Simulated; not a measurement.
# KBaCeBiO6 (F-43m): melt, quench and glass, part 3 of 4

Aim: pack the atoms of KBaCeBiO6 (F-43m) at random at 1.22 times the crystal's volume, melt them at 2805 K, quench, and relax to a glass.

DFT PBE, scalar-relativistic, plane waves, PAW.

## (14) The log goes on: the quenched cell relaxed, volume free

The log, continued:

```text
relax step   6: F+E_penalty+E_count = -29869.94776300 eV  Δ(F+E_penalty+E_count) = -2.899e-2 eV  max|allowed force component| = 3.928e-1 eV/Å  Δτ_max = 0.1673 Å  P = -1.493 GPa  Ω = 203.435 Å³  energy of the carried Pulay correction = -5.443e-3 eV  fix = [alpha, beta, gamma, b/a, c/a]  reactions: b/a +4.720, c/a -3.497 GPa; alpha +0.040, beta -0.492, gamma -1.253 GPa/rad  (10 SCF iters, dr2 threshold 1.00e-6 eV, accepted)
relax step   7: F+E_penalty+E_count = -29869.98338851 eV  Δ(F+E_penalty+E_count) = -3.563e-2 eV  max|allowed force component| = 3.953e-1 eV/Å  Δτ_max = 0.1008 Å  P = +0.169 GPa  Ω = 200.844 Å³  energy of the carried Pulay correction = +9.833e-4 eV  fix = [alpha, beta, gamma, b/a, c/a]  reactions: b/a +5.043, c/a -3.802 GPa; alpha -0.012, beta -0.553, gamma -0.615 GPa/rad  (10 SCF iters, dr2 threshold 1.00e-6 eV, accepted)
relax step   8: F+E_penalty+E_count = -29869.99605973 eV  Δ(F+E_penalty+E_count) = -1.267e-2 eV  max|allowed force component| = 2.142e-1 eV/Å  Δτ_max = 0.0533 Å  P = +0.098 GPa  Ω = 200.518 Å³  energy of the carried Pulay correction = +1.796e-3 eV  fix = [alpha, beta, gamma, b/a, c/a]  reactions: b/a +5.037, c/a -3.937 GPa; alpha -0.110, beta -0.540, gamma -0.584 GPa/rad  (8 SCF iters, dr2 threshold 1.00e-6 eV, accepted)
relax step   9: F+E_penalty+E_count = -29870.00134443 eV  Δ(F+E_penalty+E_count) = -5.285e-3 eV  max|allowed force component| = 1.361e-1 eV/Å  Δτ_max = 0.0275 Å  P = -0.042 GPa  Ω = 200.342 Å³  energy of the carried Pulay correction = +2.236e-3 eV  fix = [alpha, beta, gamma, b/a, c/a]  reactions: b/a +4.993, c/a -3.780 GPa; alpha -0.107, beta -0.582, gamma -0.629 GPa/rad  (8 SCF iters, dr2 threshold 1.00e-6 eV, accepted)
relax step  10: F+E_penalty+E_count = -29870.01015177 eV  Δ(F+E_penalty+E_count) = -8.807e-3 eV  max|allowed force component| = 5.816e-2 eV/Å  Δτ_max = 0.0881 Å  P = -0.022 GPa  Ω = 199.674 Å³  energy of the carried Pulay correction = +3.912e-3 eV  fix = [alpha, beta, gamma, b/a, c/a]  reactions: b/a +4.927, c/a -3.617 GPa; alpha -0.109, beta -0.627, gamma -0.521 GPa/rad  (9 SCF iters, dr2 threshold 1.00e-6 eV, accepted)
relax step  11: F+E_penalty+E_count = -29870.01615900 eV  Δ(F+E_penalty+E_count) = -6.007e-3 eV  max|allowed force component| = 1.741e-1 eV/Å  Δτ_max = 0.1268 Å  P = -0.057 GPa  Ω = 198.938 Å³  energy of the carried Pulay correction = +5.762e-3 eV  fix = [alpha, beta, gamma, b/a, c/a]  reactions: b/a +4.655, c/a -3.262 GPa; alpha -0.063, beta -0.714, gamma -0.372 GPa/rad  (10 SCF iters, dr2 threshold 2.11e-7 eV, accepted)
relax step  12: F+E_penalty+E_count = -29870.01822444 eV  Δ(F+E_penalty+E_count) = -2.065e-3 eV  max|allowed force component| = 1.303e-1 eV/Å  Δτ_max = 0.0199 Å  P = +0.016 GPa  Ω = 199.190 Å³  energy of the carried Pulay correction = +5.129e-3 eV  fix = [alpha, beta, gamma, b/a, c/a]  reactions: b/a +4.710, c/a -3.387 GPa; alpha -0.105, beta -0.703, gamma -0.343 GPa/rad  (8 SCF iters, dr2 threshold 1.00e-6 eV, accepted)
relax step  13: F+E_penalty+E_count = -29870.01786130 eV  Δ(F+E_penalty+E_count) = +3.631e-4 eV  max|allowed force component| = 8.196e-2 eV/Å  Δτ_max = 0.0175 Å  P = +0.034 GPa  Ω = 199.420 Å³  energy of the carried Pulay correction = +4.550e-3 eV  fix = [alpha, beta, gamma, b/a, c/a]  reactions: b/a +4.738, c/a -3.452 GPa; alpha -0.068, beta -0.677, gamma -0.297 GPa/rad  (7 SCF iters, dr2 threshold 1.00e-6 eV, accepted)
relax step  14: F+E_penalty+E_count = -29870.01904146 eV  Δ(F+E_penalty+E_count) = -1.180e-3 eV  max|allowed force component| = 6.023e-2 eV/Å  Δτ_max = 0.0176 Å  P = +0.019 GPa  Ω = 199.336 Å³  energy of the carried Pulay correction = +4.760e-3 eV  fix = [alpha, beta, gamma, b/a, c/a]  reactions: b/a +4.720, c/a -3.394 GPa; alpha -0.094, beta -0.704, gamma -0.328 GPa/rad  (8 SCF iters, dr2 threshold 4.20e-7 eV, accepted)
relax step  15: F+E_penalty+E_count = -29870.01901554 eV  Δ(F+E_penalty+E_count) = +2.591e-5 eV  max|allowed force component| = 2.820e-2 eV/Å  Δτ_max = 0.0054 Å  P = +0.000 GPa  Ω = 199.379 Å³  energy of the carried Pulay correction = +4.652e-3 eV  fix = [alpha, beta, gamma, b/a, c/a]  reactions: b/a +4.730, c/a -3.392 GPa; alpha -0.083, beta -0.703, gamma -0.322 GPa/rad  (7 SCF iters, dr2 threshold 2.27e-7 eV, accepted)
Initial wavefunctions: pseudopotential atomic-orbital guess (no wavefunctions were taken with the density)
iter 1 solved again at ethr=2.73e-8 eV; its pass at ethr=3.10e-3 eV (dr2=2.24e-5 eV) is discarded
SCF iter   1: F=—  HF=-29870.019002 eV  |F-HF|=—  |Δ(HF+E_count)|=         —  Δρ=7.42e-6  dr2=6.88e-8  ethr=2.73e-8  ⟨swp⟩=5.0  Hψ=416  notcnv=0
preconditioner: auto → Resta (q_TF=auto, 2.353 Å⁻¹)  ε∞=4.3  [insulator: Δε(μ)=1.958 eV  Ē_g=12.665 eV  σ=0.050 eV  W_gap=1.00  n_scr=32 (ndim 8)  ℏωp=22.9 eV  f_vac=0.070  D(μ)=0.00/eV (n_scr^D=0)  ε∞_Penn≈4.3]
SCF iter   2: F=—  HF=-29870.019016 eV  |F-HF|=—  |Δ(HF+E_count)|=   1.35e-5  Δρ=4.77e-6  dr2=3.75e-8  ethr=8.40e-11  ⟨swp⟩=4.0  Hψ=156  notcnv=0
SCF iter   3: F=—  HF=-29870.019016 eV  |F-HF|=—  |Δ(HF+E_count)|=   9.64e-9  Δρ=2.92e-6  dr2=1.71e-8  ethr=4.57e-11  ⟨swp⟩=2.0  Hψ=68  notcnv=0
SCF iter   4: F=—  HF=-29870.019016 eV  |F-HF|=—  |Δ(HF+E_count)|=   1.05e-8  Δρ=3.30e-6  dr2=2.88e-8  ethr=2.09e-11  ⟨swp⟩=2.0  Hψ=76  notcnv=0
SCF iter   5: F=—  HF=-29870.019016 eV  |F-HF|=—  |Δ(HF+E_count)|=  3.17e-10  Δρ=1.46e-6  dr2=4.02e-9  ethr=2.09e-11  ⟨swp⟩=2.0  Hψ=76  notcnv=0
SCF iter   6: F=-29870.019016 eV  HF=-29870.019016 eV  |F-HF|=4.66e-10  |Δ(HF+E_count)|=  2.04e-10  Δρ=8.66e-7  dr2=7.21e-10  ethr=4.39e-12  ⟨swp⟩=5.0  Hψ=190  notcnv=0
SCF 16 converged in 6 iterations: F = -29870.019016 eV  dr2 = 7.21e-10
relax step  16: F+E_penalty+E_count = -29870.01901564 eV  Δ(F+E_penalty+E_count) = -9.372e-8 eV  max|allowed force component| = 2.822e-2 eV/Å  Δτ_max = 0.0000 Å  P = -0.034 GPa  Ω = 199.379 Å³  fix = [alpha, beta, gamma, b/a, c/a]  reactions: b/a +4.696, c/a -3.380 GPa; alpha -0.079, beta -0.704, gamma -0.322 GPa/rad  stress off target by 3.43e-2 GPa on what of the cell is left free  SCF on the basis re-selected at this cell (its energy is not comparable with the rows above)  (6 SCF iters)
basis re-selected at this cell: Δ(F+E_penalty+E_count) = -9.372e-8 eV, ΔP = -0.034 GPa vs the last step (what re-selecting the basis moved, of the pressure what is left beyond the Pulay correction that the steps carried, after the strain that the cell walked since its last selection, with what the two solves' SCF thresholds leave and, on support functions, any second-order correction that the steps lacked; it is no measure of the basis error at this ecutwfc). This SCF's stress stands 3.43e-2 GPa from its target on what of the cell is left free (relax.cell.stress_tol is 3.00e-1 GPa) and its largest allowed force component is 2.82e-2 eV/Å (relax.f_tol is 5.00e-2 eV/Å): within both
SCF converged after 6 iterations
Free energy (F): -29870.019016 eV
Harris-Foulkes:  -29870.019016 eV  (|F-HF|=4.66e-10)
Internal energy: -29870.019016 eV  (E = F + TS)
E sigma→0 (E₀):  -29870.019016 eV
Fermi energy:    6.882223 eV
--- Per-component energies (eV) ---
  E_band       = -413.209384
  E_kinetic    = 2154.699411
  E_local      = -5726.733858  (includes V_loc(G=0)·N_el)
  E_nonlocal   = 866.463196
  E_hartree    = 2041.397924
  E_xc         = -1127.149757
  E_vxc        = -1265.735751  (∫ρ·V_xc dr)
  E_paw        = -23091.800480  (= ΣΔE_a)
  E_vpaw       = -524.711985  (= ΣTr[D̂ρ^β])
  E_aug_tail   = 0.013738  (compensation charges beyond the density's cutoff)
  E_ewald      = -4986.909189
  E_smearing   = -0.000000  (= −TS)
  E_closure    = -0.000000  (closes the sum)
  Σ components = -29870.019016   (vs F -29870.019016, Δ=0.00e0)
--- Forces (eV/Å), atoms counted from 1 ---
  atom   1  Ba     0.00012580     0.00193490     0.00545599
  atom   2  Bi    -0.00049323    -0.01946236    -0.02175752
  atom   3  Ce     0.01424601    -0.01002833     0.00107360
  atom   4  K     -0.00071926     0.00136626     0.00280552
  atom   5  O     -0.00983414     0.00791432     0.00291341
  atom   6  O      0.00198857     0.01400155    -0.00030854
  atom   7  O      0.00188586    -0.02793744    -0.00264727
  atom   8  O     -0.00317936     0.00560146     0.00110705
  atom   9  O     -0.00671948    -0.00160618     0.00933830
  atom  10  O      0.00269418     0.02821988     0.00203843
  max |Σ_I F_I| component: 1.90e-5 eV/Å
--- Stress (GPa, compression-positive) ---
       -1.350300       0.322014       0.703699
        0.322014       4.661741       0.079269
        0.703699       0.079269      -3.414459
  P = ⅓ Tr σ = -0.0343 GPa (-0.343 kbar)
--- Band table (eV) ---
  k-point 0: bands = ["-26.7076", "-22.5074", "-19.5177", "-15.8411", "-15.7314", "-15.6006", "-15.5607", "-15.5308", "-15.1312", "-12.6515", "-11.7228", "-10.5746", "-10.1351", "-9.5502", "-9.1006", "-8.0978", "-6.5183", "-6.0803", "-6.0178", "-5.9233", "-4.7256", "-4.5324", "-2.6671", "-2.3767", "-0.4166", "1.9275", "1.9521", "2.7887", "3.0835", "3.3942", "3.6527", "3.9874", "4.1426", "4.3449", "4.9097", "5.0687", "5.2124", "5.2756", "5.4755", "5.4959", "5.9034", "7.8610", "7.9533", "8.0931", "8.1868", "8.5151", "8.5787", "9.1597", "10.0861", "10.6769", "11.2541"]
--- Relaxed structure (15 steps of the walk, 15 accepted, 1 SCFs on fresh bases) ---
  F+E_penalty+E_count = -29870.01901564 eV   max|allowed force component| = 2.822e-2 eV/Å   (the final SCF, on the basis selected at the relaxed cell)
  cell:  # Å, volume = 199.3791 Å³
    - [5.8419772905579626, -1.0655532469713695e-112, 4.185994988507256e-113]
    - [-1.0655532469713695e-112, 5.8419772905579626, 2.5713094978467904e-113]
    - [4.185994988507256e-113, 2.5713094978467904e-113, 5.8419772905579626]
  atoms:
    - { symbol: Ba, position: [0.7806437099302207, 0.11918296773394585, 0.6350368704868261] }
    - { symbol: Bi, position: [0.2962392528624485, 0.12934475227297854, 0.1641316057509746] }
    - { symbol: Ce, position: [0.7884039401761584, 0.647857413974229, 0.21560290523538136] }
    - { symbol: K, position: [0.26846341898718307, 0.618601092095346, 0.7155788058105411] }
    - { symbol: O, position: [0.4571155320232329, 0.762830261121415, 0.19947205436105395] }
    - { symbol: O, position: [0.33561297754663916, 0.13041924327057028, 0.8164858935875436] }
    - { symbol: O, position: [0.7833195171308391, 0.7426879411231446, 0.6390781041650268] }
    - { symbol: O, position: [0.040398614737733034, 0.4396097989225436, 0.11578149559633572] }
    - { symbol: O, position: [0.9715122914679093, 0.9683355501141956, 0.2026329149169699] }
    - { symbol: O, position: [0.7735507334376354, 0.4959401208716317, 0.6187979385893468] }
```

Wall time 12 s (8 threads of Arm Neoverse V1, shared host); peak memory 0.45 GiB.

The steps of the relaxation:

```tsv
step	energy from step 1 (eV/cell)	largest force component (eV/Å)	pressure (GPa)	volume (Å³)
1	0.0000	1.8644	1.19	201.24
2	-0.6714	0.6279	-0.76	203.34
3	-0.8552	0.5603	0.01	202.13
4	-0.9455	0.3207	0.22	201.68
5	-1.0222	0.6229	-0.39	203.14
6	-1.0512	0.3928	-1.49	203.43
7	-1.0868	0.3953	0.17	200.84
8	-1.0995	0.2142	0.10	200.52
9	-1.1048	0.1361	-0.04	200.34
10	-1.1136	0.0582	-0.02	199.67
11	-1.1196	0.1741	-0.06	198.94
12	-1.1217	0.1303	0.02	199.19
13	-1.1213	0.0820	0.03	199.42
14	-1.1225	0.0602	0.02	199.34
15	-1.1225	0.0282	0.00	199.38
16	-1.1225	0.0282	-0.03	199.38
```

Step 1 is the start. Step 16 repeats the geometry before on a plane-wave basis chosen anew for that cell, so the energy can jump there without any move; the table keeps such jumps.

| input's cell | before | after | change |
| --- | --- | --- | --- |
| a (Å) | 5.860 | 5.842 | -0.3 % |
| b (Å) | 5.860 | 5.842 | -0.3 % |
| c (Å) | 5.860 | 5.842 | -0.3 % |
| volume (Å³/atom) | 20.12 | 19.94 | -0.9 % |

The atom that moved most is O9, by 0.62 Å, apart from the change of the cell.

(Continued in part 4 of 4.)
